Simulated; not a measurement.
# WC (Qusongite) (101): surface energy and levels, part 2 of 2

The task, for WC (Qusongite): cut the (101) surface, relax it and get its surface energy and levels.

DFT r2SCAN, scalar-relativistic, plane waves, PAW. The steps go on from the part before.

## Step 5: Relaxing the (101) slab

The input, input.yaml:

```yaml
crystal:
  lattice:
    - [2.9120972972, 0.0, 0.0]
    - [-1.4560486486, 3.7952295539, 0.0]
    - [0.0, 0.0, 26.6217732621]
  atoms:
    - { symbol: W, position: [0.7207836616, 0.4415673233, 0.2817242836] }
    - { symbol: C, position: [0.0075809386, 0.0151618771, 0.293522971] }
    - { symbol: W, position: [0.4415673233, 0.8831346465, 0.3525164078] }
    - { symbol: C, position: [0.7283646002, 0.4567292004, 0.3643150952] }
    - { symbol: W, position: [0.1623509849, 0.3247019698, 0.4233085321] }
    - { symbol: C, position: [0.4491482618, 0.8982965236, 0.4351072194] }
    - { symbol: W, position: [0.8831346465, 0.766269293, 0.4941006563] }
    - { symbol: C, position: [0.1699319235, 0.3398638469, 0.5058993437] }
    - { symbol: W, position: [0.6039183081, 0.2078366163, 0.5648927806] }
    - { symbol: C, position: [0.8907155851, 0.7814311702, 0.5766914679] }
    - { symbol: W, position: [0.3247019698, 0.6494039395, 0.6356849048] }
    - { symbol: C, position: [0.6114992467, 0.2229984934, 0.6474835922] }
    - { symbol: W, position: [0.0454856314, 0.0909712628, 0.706477029] }
    - { symbol: C, position: [0.3322829083, 0.6645658167, 0.7182757164] }
basis:
  ecutwfc: 500
kpoints:
  mp_grid: { grid: [13, 9, 1] }
hamiltonian:
  xc: r2scan
scf:
  occupations: { method: gaussian, width: 0.1 }
output:
  forces: true
  eigenvalues: true
  write_density: true
  write_potential: true
  elf: true
  volumetric_format: npy
relax:
  adjacent_minimum: "off"
  f_tol: 0.02
  max_steps: 60
efield:
  axis: 3
  dipole_correction: true
```

Run with:

```
> dft run input.yaml --threads 2 --pin off --max-ram 5120MiB --backend cpu --events-out ev --progress --plain --runs-dir out
```

Standard output:

```text
Warning: crystal.symmetry: narrowed to the stabiliser of the k-point mesh — unitary ops 2 → 1; excluded 1 operation that carries a point of the 13×9×1 mesh (shift [0, 0, 0]) off the mesh (the run samples exactly the mesh kpoints.mp_grid names, as under crystal.symmetry.detect: false, and its converged state has the mesh's symmetry, not the crystal's; ε∞, the Born charges and the force constants of a linear response (`dielectric:` by the response, `phonons.method: dfpt`) are averaged over those of the crystal's operations that the state keeps within a tolerance, where `mesh_tensors`, `unaveraged_element` or `gamma_mean_max_change_ev_ang2` stands beside them; a row that `dielectric.field_direction` solves alone is averaged likewise, with nothing beside; a Γ-centred mesh of equal divisions is mapped onto itself by every operation and keeps the whole group, as does a half-shifted one under kpoints.further_shifts: images)
Warning: RAYON_NUM_THREADS=2 ignored (pool sized by the plan → 2); use --threads N
Engine: dft, aarch64-unknown-linux-gnu
Pseudopotentials: kind: paw
Pseudopotential: W, paw, valence charge 14, recommended cutoff 500 eV (meta_gga), W.paw
Pseudopotential: C, paw, valence charge 4, recommended cutoff 500 eV (meta_gga), C.paw
Functional definition: r2SCAN
  parameter k0 = 0.174
  parameter k1 = 0.065
  parameter a1 = 4.9479
  exchange = r2scan_x(k0 = k0, k1 = k1, a1 = a1)
  correlation = r2scan_c
Crystal: 14 atoms, lattice volume = 294.226 Å³
Basis set: ecut = 500 eV, 7501 PW (Γ), exchange–correlation on 96×120×800 points (64 copies of the dense FFT grid, shifted against one another)
Bands: 77, of which v1, the nominal top of the filled ones, is band 63 counted from 1 (62 counted from 0)
Symmetry: 1 space group operations
k-points: 59 of 117 (time reversal used)
Non-local potential: W, projectors of the file, l = 0: 3, l = 1: 2, l = 2: 2, l = 3: 1
Non-local potential: C, projectors of the file, l = 0: 2, l = 1: 2, l = 2: 1
PAW form: soft (Blöchl's): semilocal exchange-correlation on the pseudo side does not see the compensation charge
PAW frozen core: W, regenerated for the run's functional (the file was generated under x = pbe(κ = 0.804, μ = 0.2195149727645171), c = pbe(β = 0.06672455060314922))
PAW frozen core: C, regenerated for the run's functional (the file was generated under x = pbe(κ = 0.804, μ = 0.2195149727645171), c = pbe(β = 0.06672455060314922))
PAW one-centre angular grid: W, 590 points (default); XC on 160 Gauss nodes
PAW one-centre angular grid: C, 302 points (default); XC on 239 of its mesh's 2573 points in the sphere
Initial density: superposition of atomic densities (neutral atoms: chi_scale 0, normalization atom), corrected by the library's trained network
Initial wavefunctions: pseudopotential atomic-orbital guess
Functional: x = r2scan, c = r2scan; τ floored in thin density (d = 2e-4 eV/Å³)
SCF iter   1: F=—  HF=-74538.965374 eV  |F-HF|=—  |Δ(HF+E_count)|=         —  Δρ=8.93e-3  dr2=1.13e0  dr2_τ=1.14e0  ethr=1.77e-3  p=-0.049 e·Å  D=-2.99e-2 V/Å  ΔV_dip=0.80 eV  dr2_dipole=6.14e-1  V_vac-E_F(+/−)=5.01/4.21 eV  ⟨swp⟩=8.6  Hψ=22978  notcnv=0  defer=38
efield: sawtooth ramp at fractional position 0.9500 (placed from the atoms, in the widest stretch of the axis that holds none; the zero of the levels goes with the place), width 0.1000; the density the first Hamiltonian is built on has a dipole p = -0.049 e·Å; the dipole correction subtracts the counter field D = -2.99e-2 V/Å, which shifts the + side's vacuum level by +0.80 eV against the − side's; the planar-averaged density in the ramp window peaks in size at 5.6e-5 e/Å³
preconditioner: auto → LDOS  [metal: Δε(μ)=0.026 eV  Ē_g=8.089 eV  σ=0.100 eV  W_gap=0.14  n_scr=70 (ndim 8)  ℏωp=18.1 eV  f_vac=0.442  D(μ)=3.19/eV (n_scr^D=10)  β→1.0]
SCF iter   2: F=—  HF=-74539.442987 eV  |F-HF|=—  |Δ(HF+E_count)|=   4.78e-1  Δρ=5.85e-3  dr2=2.84e-1  dr2_τ=1.90e-2  ethr=8.93e-4  p=-0.028 e·Å  D=-1.73e-2 V/Å  ΔV_dip=0.46 eV  dr2_dipole=1.61e-5  V_vac-E_F(+/−)=4.52/4.06 eV  ⟨swp⟩=2.4  Hψ=7377  notcnv=0  defer=442
SCF iter   3: F=—  HF=-74539.420985 eV  |F-HF|=—  |Δ(HF+E_count)|=   2.20e-2  Δρ=2.85e-3  dr2=3.70e-2  dr2_τ=6.14e-3  ethr=2.25e-4  p=-0.033 e·Å  D=-2.01e-2 V/Å  ΔV_dip=0.54 eV  dr2_dipole=4.49e-3  V_vac-E_F(+/−)=4.70/4.16 eV  ⟨swp⟩=2.0  Hψ=6550  notcnv=0  defer=442
SCF iter   4: F=—  HF=-74539.415518 eV  |F-HF|=—  |Δ(HF+E_count)|=   5.47e-3  Δρ=5.70e-4  dr2=3.12e-3  dr2_τ=3.28e-4  ethr=2.94e-5  p=-0.031 e·Å  D=-1.89e-2 V/Å  ΔV_dip=0.50 eV  dr2_dipole=1.63e-3  V_vac-E_F(+/−)=4.69/4.18 eV  ⟨swp⟩=2.3  Hψ=6523  notcnv=0  defer=442
SCF iter   5: F=—  HF=-74539.415184 eV  |F-HF|=—  |Δ(HF+E_count)|=   3.34e-4  Δρ=1.64e-4  dr2=2.23e-4  dr2_τ=2.30e-5  ethr=2.48e-6  p=-0.029 e·Å  D=-1.81e-2 V/Å  ΔV_dip=0.48 eV  dr2_dipole=1.20e-4  V_vac-E_F(+/−)=4.68/4.20 eV  ⟨swp⟩=2.4  Hψ=6667  notcnv=0  defer=442
SCF iter   6: F=—  HF=-74539.415223 eV  |F-HF|=—  |Δ(HF+E_count)|=   3.93e-5  Δρ=7.53e-5  dr2=2.25e-5  dr2_τ=2.69e-6  ethr=1.77e-7  p=-0.029 e·Å  D=-1.78e-2 V/Å  ΔV_dip=0.48 eV  dr2_dipole=5.93e-6  V_vac-E_F(+/−)=4.68/4.20 eV  ⟨swp⟩=2.0  Hψ=7480  notcnv=0  defer=442
SCF iter   7: F=-74539.415236 eV  HF=-74539.415239 eV  |F-HF|=3.33e-6  |Δ(HF+E_count)|=   1.64e-5  Δρ=3.29e-5  dr2=5.54e-6  dr2_τ=7.87e-7  ethr=7.94e-9  p=-0.029 e·Å  D=-1.77e-2 V/Å  ΔV_dip=0.47 eV  dr2_dipole=1.47e-6  V_vac-E_F(+/−)=4.68/4.21 eV  ⟨swp⟩=25.4  Hψ=57359  notcnv=0
SCF 1 converged in 7 iterations: F = -74539.415236 eV  dr2 = 5.54e-6
relax step   1: F+E_penalty+E_count = -74539.41523606 eV  Δ(F+E_penalty+E_count) = +0.000e0 eV  max|allowed force component| = 1.889e0 eV/Å  Δτ_max = 0.0000 Å  (7 SCF iters, dr2 threshold 1.00e-5 eV, accepted)
[... 14 lines left out ...]
relax step   2: F+E_penalty+E_count = -74539.57394659 eV  Δ(F+E_penalty+E_count) = -1.587e-1 eV  max|allowed force component| = 1.213e0 eV/Å  Δτ_max = 0.1546 Å  (8 SCF iters, dr2 threshold 1.00e-4 eV, accepted)
[... 10 lines left out ...]
relax step   3: F+E_penalty+E_count = -74539.66530218 eV  Δ(F+E_penalty+E_count) = -9.136e-2 eV  max|allowed force component| = 5.370e-1 eV/Å  Δτ_max = 0.0491 Å  (6 SCF iters, dr2 threshold 9.20e-5 eV, accepted)
[... 8 lines left out ...]
relax step   4: F+E_penalty+E_count = -74539.68123139 eV  Δ(F+E_penalty+E_count) = -1.593e-2 eV  max|allowed force component| = 8.658e-2 eV/Å  Δτ_max = 0.0320 Å  (5 SCF iters, dr2 threshold 5.65e-5 eV, accepted)
[... 9 lines left out ...]
relax step   5: F+E_penalty+E_count = -74539.68177376 eV  Δ(F+E_penalty+E_count) = -5.424e-4 eV  max|allowed force component| = 5.342e-2 eV/Å  Δτ_max = 0.0074 Å  (6 SCF iters, dr2 threshold 4.69e-7 eV, accepted)
[... 8 lines left out ...]
relax step   6: F+E_penalty+E_count = -74539.68194388 eV  Δ(F+E_penalty+E_count) = -1.701e-4 eV  max|allowed force component| = 1.974e-3 eV/Å  Δτ_max = 0.0024 Å  (5 SCF iters, accepted)
iter 1 solved again at ethr=4.23e-11 eV; its pass at ethr=3.10e-3 eV (dr2=5.32e-8 eV) is discarded
SCF iter   1: F=—  HF=-74539.681944 eV  |F-HF|=—  |Δ(HF+E_count)|=         —  Δρ=3.64e-6  dr2=5.42e-8  dr2_τ=5.69e-9  ethr=4.23e-11  p=-0.021 e·Å  D=-1.27e-2 V/Å  ΔV_dip=0.34 eV  dr2_dipole=7.38e-9  V_vac-E_F(+/−)=4.45/4.11 eV  ⟨swp⟩=1.0  Hψ=12601  notcnv=0
efield: sawtooth ramp at fractional position 0.9500 (kept from the solve that this one continues, or follows in the run), width 0.1000; the density the first Hamiltonian is built on has a dipole p = -0.021 e·Å; the dipole correction subtracts the counter field D = -1.27e-2 V/Å, which shifts the + side's vacuum level by +0.34 eV against the − side's; the planar-averaged density in the ramp window peaks in size at 4.2e-6 e/Å³
preconditioner: auto → LDOS  [metal: Δε(μ)=0.017 eV  Ē_g=8.172 eV  σ=0.100 eV  W_gap=0.10  n_scr=70 (ndim 8)  ℏωp=18.1 eV  f_vac=0.447  D(μ)=3.14/eV (n_scr^D=10)  β→1.0]
SCF iter   2: F=-74539.681944 eV  HF=-74539.681944 eV  |F-HF|=8.45e-8  |Δ(HF+E_count)|=   2.71e-8  Δρ=3.34e-6  dr2=9.39e-8  dr2_τ=4.52e-9  ethr=4.23e-11  p=-0.021 e·Å  D=-1.27e-2 V/Å  ΔV_dip=0.34 eV  dr2_dipole=1.05e-9  V_vac-E_F(+/−)=4.45/4.11 eV  ⟨swp⟩=13.9  Hψ=38690  notcnv=0
SCF 7 converged in 2 iterations: F = -74539.681944 eV  dr2 = 9.39e-8
WARN: The output density's exchange-correlation potential varies sharply where the density is thin. Do not read a vacuum level from v_tot or v_xc, or from such a field of the output density. On a cell that repeats whose density bears no net charge and no dipole along the vacuum's axis use v_es (v_loc + v_h of the components); under efield.dipole_correction with no amplitude use v_es + v_field, which holds any external_charges[].barrier, or the levels of the report's work_function block, which leave it out; under a non-zero efield.amplitude the vacuum is tilted and has no level; on a cell that repeats and bears such a dipole with no correction it is tilted too, and efield.dipole_correction with no amplitude gives each side of its ramp a level where efield: is served; in a cell that repeats whose density bears a net charge (total_charge, or a fill off its count) it is curved and has none; of a slab under crystal.periodic whose density bears no net charge use v_es, which has a level on each side, short of where the two are joined; of another it falls or rises all the way out and has none; of a slab beside external_charges read slab_vacuum_level instead, which it has where they leave it neutral. The grid or the basis barely resolves most such structure, and the values can differ between equally converged runs; as a rule a tighter scf.convergence.dr2_threshold does not remove it. Where the density itself ripples (under the LDA too) a higher basis.ecutwfc lessens it. The files hold the spikes' plane waves up to the density's cutoff. Files: v_tot_of_output_density and the like, and their columns of v_z.tsv (output.write_potential); v_xc_of_output_density and the like, and their columns of v_comp_z.tsv (output.write_potential_components). Measured: with its Gaussian average of σ = 0.25 Å subtracted twice, the exchange-correlation potential is over 0.1 eV at 2263 of the grid points where the equally averaged density (valence and model cores) is under 1e-3 e/Å³, and 1.05 eV at the most among them, at an averaged density of 2.2e-8 e/Å³. The input density's (outcome.potential() and, of a run that writes arrays, v_tot and v_xc) is over 0.1 eV, so measured, at 123 points of its own thin density, 0.246 eV at the most. See output.write_potential in the manual, Limitations
SCF converged after 2 iterations
Free energy (F): -74539.681944 eV
Harris-Foulkes:  -74539.681944 eV  (|F-HF|=8.45e-8)
Internal energy: -74539.666223 eV  (E = F + TS)
E sigma→0 (E₀):  -74539.674083 eV
Entropy (-TS):   -0.015721 eV (-1.123 meV/atom)
Fermi energy:    8.076186 eV
Dipole field:    D = -0.012674 V/Å  (p = -0.020608 e·Å, saw-weighted, corrected)
Work function:   Φ+ = 4.4469 eV   Φ− = 4.1095 eV
Levels:          The Fermi level and band energies are counted from a zero that moves with the ramp; work functions are not
--- Per-component energies (eV) ---
  E_band       = -2092.706451
  E_kinetic    = 3782.019569
  E_local      = -154290.531431  (includes V_loc(G=0)·N_el)
  E_nonlocal   = 185.402641
  E_hartree    = 75682.579014
  E_xc         = -2076.808679
  E_vxc        = -2277.843357  (∫ρ·V_xc dr)
  E_paw        = -60853.729192  (= ΣΔE_a)
  E_vpaw       = -973.947945  (= ΣTr[D̂ρ^β])
  E_aug_tail   = -0.000313  (compensation charges beyond the density's cutoff)
  E_vtau       = 117.171290  (kinetic-family band-sum trace: ∫τ·v_τ [+ j·A + Jᵃ·Aᵃ] dr)
  E_efield     = 0.000131  (sawtooth field / dipole correction)
  E_vefield    = -0.127645  (∫n·V_field dr)
  E_ewald      = 63035.691096
  E_core_change = -4.289058  (= ΣΔE_core)
  E_smearing   = -0.015721  (= −TS)
  E_closure    = 0.000000  (closes the sum)
  Σ components = -74539.681944   (vs F -74539.681944, Δ=0.00e0)
--- Forces (eV/Å), atoms counted from 1 ---
  atom   1  W      0.00054691     0.00026812     0.00016873
  atom   2  C     -0.00093369    -0.00025978    -0.00015422
  atom   3  W      0.00039575    -0.00067065     0.00033075
  atom   4  C      0.00006070     0.00089865    -0.00040575
  atom   5  W     -0.00025543     0.00023542    -0.00078264
  atom   6  C      0.00014586    -0.00000806    -0.00051859
  atom   7  W      0.00032954    -0.00141751     0.00044996
  atom   8  C     -0.00009160     0.00052866     0.00108987
  atom   9  W     -0.00012921     0.00036821    -0.00014986
  atom  10  C     -0.00021401    -0.00170596    -0.00063955
  atom  11  W     -0.00021138     0.00003885     0.00027921
  atom  12  C      0.00026715     0.00105800     0.00019885
  atom  13  W      0.00024425     0.00200117     0.00091683
  atom  14  C     -0.00015987    -0.00137090    -0.00082888
  max |Σ_I F_I| component: 4.53e-5 eV/Å
--- Band table (eV; the first three rows and the last of 59) ---
  k-point 0: bands = ["-68.0294", "-68.0233", "-67.9681", "-67.9570", "-67.9017", "-67.8466", "-67.8363", "-31.9941", "-31.9565", "-31.9141", "-31.8624", "-31.8460", "-31.7515", "-31.7013", "-31.5815", "-31.5657", "-31.4332", "-31.4158", "-31.4045", "-31.3496", "-31.3346", "-31.3275", "-31.3082", "-31.2610", "-31.2361", "-31.2279", "-31.1920", "-31.1723", "-7.1013", "-6.5174", "-5.5797", "-4.5883", "-4.0500", "-3.9889", "-3.5462", "1.1117", "1.2114", "1.6540", "2.3031", "3.1120", "3.4209", "3.5727", "3.6198", "3.7311", "3.7854", "3.8392", "4.0026", "4.0961", "4.2904", "4.5078", "4.5406", "4.5728", "4.7156", "4.8911", "5.2369", "5.7759", "5.7837", "6.2566", "6.4455", "7.1057", "7.3429", "7.9182", "8.7635", "8.9991", "9.3151", "9.4335", "9.7997", "9.8486", "10.3024", "10.3058", "11.1264", "11.3441", "11.4338", "11.5244", "11.7472", "12.0601", "12.2401"]
[... 3 lines left out ...]
--- Relaxed structure (6 steps of the walk, 6 accepted, 0 SCFs on fresh bases) ---
  F+E_penalty+E_count = -74539.68194388 eV   max|allowed force component| = 1.974e-3 eV/Å
  atoms:
    - { symbol: W, position: [0.7189517529597644, 0.4379908392412678, 0.28525743892223465] }
    - { symbol: C, position: [0.00783946395440786, 0.015418055061318848, 0.29325601411593616] }
    - { symbol: W, position: [0.4422010528469816, 0.8845601416123803, 0.35264034689359064] }
    - { symbol: C, position: [0.7279866787924401, 0.45588097470647904, 0.36353145897406863] }
    - { symbol: W, position: [0.16204047240159503, 0.3239969767250162, 0.42340175706062694] }
    - { symbol: C, position: [0.44911143923173047, 0.898187723519964, 0.435099673947866] }
    - { symbol: W, position: [0.8825682182635834, 0.7650451502824085, 0.49414921796066297] }
    - { symbol: C, position: [0.16909487400092754, 0.3381339806910915, 0.505875490465483] }
    - { symbol: W, position: [0.6025950973588635, 0.20525536437818723, 0.564828937042739] }
    - { symbol: C, position: [0.8908779230367891, 0.7818259143084102, 0.5767436460002517] }
    - { symbol: W, position: [0.324508558217739, 0.6491482659479528, 0.6362198094888287] }
    - { symbol: C, position: [0.6084698674358314, 0.21675374321759538, 0.6472090544675043] }
    - { symbol: W, position: [0.03917313224810002, 0.07843234000454344, 0.7055934229343647] }
    - { symbol: C, position: [0.34604745900124695, 0.6923025098033853, 0.7161937317258441] }
```

Run time: 36 min. Hardware: 2 threads of Arm Neoverse N1, shared host; peak memory 2.3 GiB.

Step by step:

| step | E - E(step 1) (eV/cell) | largest force component (eV/Å) |
| --- | --- | --- |
| 1 | 0.0000 | 1.8885 |
| 2 | -0.1587 | 1.2131 |
| 3 | -0.2501 | 0.5370 |
| 4 | -0.2660 | 0.0866 |
| 5 | -0.2665 | 0.0534 |
| 6 | -0.2667 | 0.0020 |

Step 1 is the start.

This gives work function 4.45 eV (top face), 4.11 eV (bottom face); dipole along +c -0.021 e·Å per cell.

Plane-averaged electrostatic potential energy of an electron across the slab, counted from the Fermi level:

z (Å), V (eV) and a bar:
```
     1.60       4.11 ##############################
     2.13       4.11 ##############################
     2.66       4.11 ##############################
     2.93       4.11 ##############################
     3.46       4.11 ##############################
     3.99       4.10 ##############################
     4.53       4.08 ##############################
     5.06       4.00 #############################
     5.32       3.91 #############################
     5.86       3.41 #############################
     6.39       1.62 ##########################
     6.92      -5.20 ##################
     7.45     -16.97 ###
     7.72     -19.70 
     8.25     -10.15 ############
     8.79      -8.14 ##############
     9.32     -17.68 ###
     9.85     -15.80 #####
    10.12      -8.99 #############
    10.65      -7.50 ###############
    11.18     -17.01 ###
    11.71     -16.35 ####
    12.25      -5.35 ##################
    12.51      -7.15 ################
    13.04     -16.63 ####
    13.58     -16.73 ####
    14.11      -5.44 ##################
    14.38      -6.89 ################
    14.91     -16.23 ####
    15.44     -17.07 ###
    15.97      -5.43 ##################
    16.51     -10.77 ###########
    16.77     -16.03 #####
    17.30     -17.86 ##
    17.84      -6.10 #################
    18.37     -10.94 ###########
    18.90     -19.02 #
    19.17     -16.64 ####
    19.70      -2.23 ######################
    20.23       2.97 ############################
    20.76       4.11 ##############################
    21.30       4.37 ##############################
    21.56       4.41 ##############################
    22.10       4.44 ##############################
    22.63       4.44 ##############################
    23.16       4.45 ##############################
    23.69       4.45 ##############################
    23.96       4.45 ##############################
    24.49       4.45 ##############################
    25.02       4.45 ##############################
```

The maps below are laid out on this run's own conventional cell (a, b, c = 7.590, 2.912, 26.622 Å).

Density in a lattice plane of the grid's cell (edges 7.59 and 26.62 Å, at 0.000 of the third edge), which holds W and C.

Ten even steps from '0' (0.00 e/Å³) to '9' (5.33 e/Å³):
```
000000
000000
000000
000000
000000
912000
009120
001011
000261
230009
041200
060100
002921
300071
000000
000000
000000
000000
000000
000000
```
Columns run along the first of these edges and rows up along the second, over one cell in 6 and 20 even steps from the bottom left corner. Atoms in the plane (fractional): W at (0.72, 0.29), C at (0.01, 0.29), W at (0.44, 0.35), C at (0.73, 0.36), W at (0.16, 0.42), C at (0.45, 0.44), W at (0.88, 0.49), C at (0.17, 0.51), W at (0.60, 0.56), C at (0.89, 0.58), W at (0.32, 0.64), C at (0.61, 0.65), W at (0.04, 0.71), C at (0.35, 0.72).

ELF in the same plane.

Ten even steps from '0' (0.00) to '9' (0.78):
```
000000
000000
000000
001100
039711
536321
226875
573329
550589
415417
477852
385662
505898
156283
965131
023000
000000
000000
000000
000000
```
Columns run along the first of these edges and rows up along the second, over one cell in 6 and 20 even steps from the bottom left corner. Atoms in the plane (fractional): W at (0.72, 0.29), C at (0.01, 0.29), W at (0.44, 0.35), C at (0.73, 0.36), W at (0.16, 0.42), C at (0.45, 0.44), W at (0.88, 0.49), C at (0.17, 0.51), W at (0.60, 0.56), C at (0.89, 0.58), W at (0.32, 0.64), C at (0.61, 0.65), W at (0.04, 0.71), C at (0.35, 0.72).

Both are smooth fields of the valence electrons: close to the nuclei they are not physical.

Outside the cores ELF peaks at 0.87 beside C, off the lines to its neighbours, 0.7 Å from C; 0.84 on the C–W line, 0.8 Å from C; 0.81 in the shell around C, 0.7 Å from C.

## Step 6: What the (101) slab gives

The surface energy is (E_slab − N·E_bulk) / 2A, with N = 14 atoms and A = 11.05 Å².

|  | as cut | relaxed |
| --- | --- | --- |
| surface energy, mean of both faces | 4.24 J/m² | 4.05 J/m² |
| work function | 4.68 eV (top face), 4.21 eV (bottom face) | 4.45 eV (top face), 4.11 eV (bottom face) |
| dipole along +c (e·Å/cell) | -0.029 | -0.021 |

Spacings of the planes, from the bottom up:

```tsv
plane	atoms	spacing to the next, as cut (Å)	relaxed (Å)	change (%)	rumpling (Å)
1	W	0.314	0.213	-32.2	0.000
2	C	1.571	1.581	+0.7	0.000
3	W	0.314	0.290	-7.7	0.000
4	C	1.571	1.594	+1.5	0.000
5	W	0.314	0.311	-0.9	0.000
6	C	1.571	1.572	+0.1	0.000
7	W	0.314	0.312	-0.6	0.000
8	C	1.571	1.569	-0.1	0.000
9	W	0.314	0.317	+1.0	0.000
10	C	1.571	1.583	+0.8	0.000
11	W	0.314	0.293	-6.9	0.000
12	C	1.571	1.554	-1.0	0.000
13	W	0.314	0.282	-10.2	0.000
14	C				0.000
```

## Step 7: Results

This closing draws on all 2 parts.

| quantity | value |
| --- | --- |
| surface energy, (101), cut with C on top | 4.05 J/m² |
| work function, (101), cut with C on top | 4.45 eV (top face), 4.11 eV (bottom face) |

In words: On (101) the top spacing contracts by 10.2 %, and relaxation gains 0.194 J/m² a face. Another spacing, gap 1 from the bottom, changes more, by -32.2 %. The runs treat W without spin-orbit coupling.
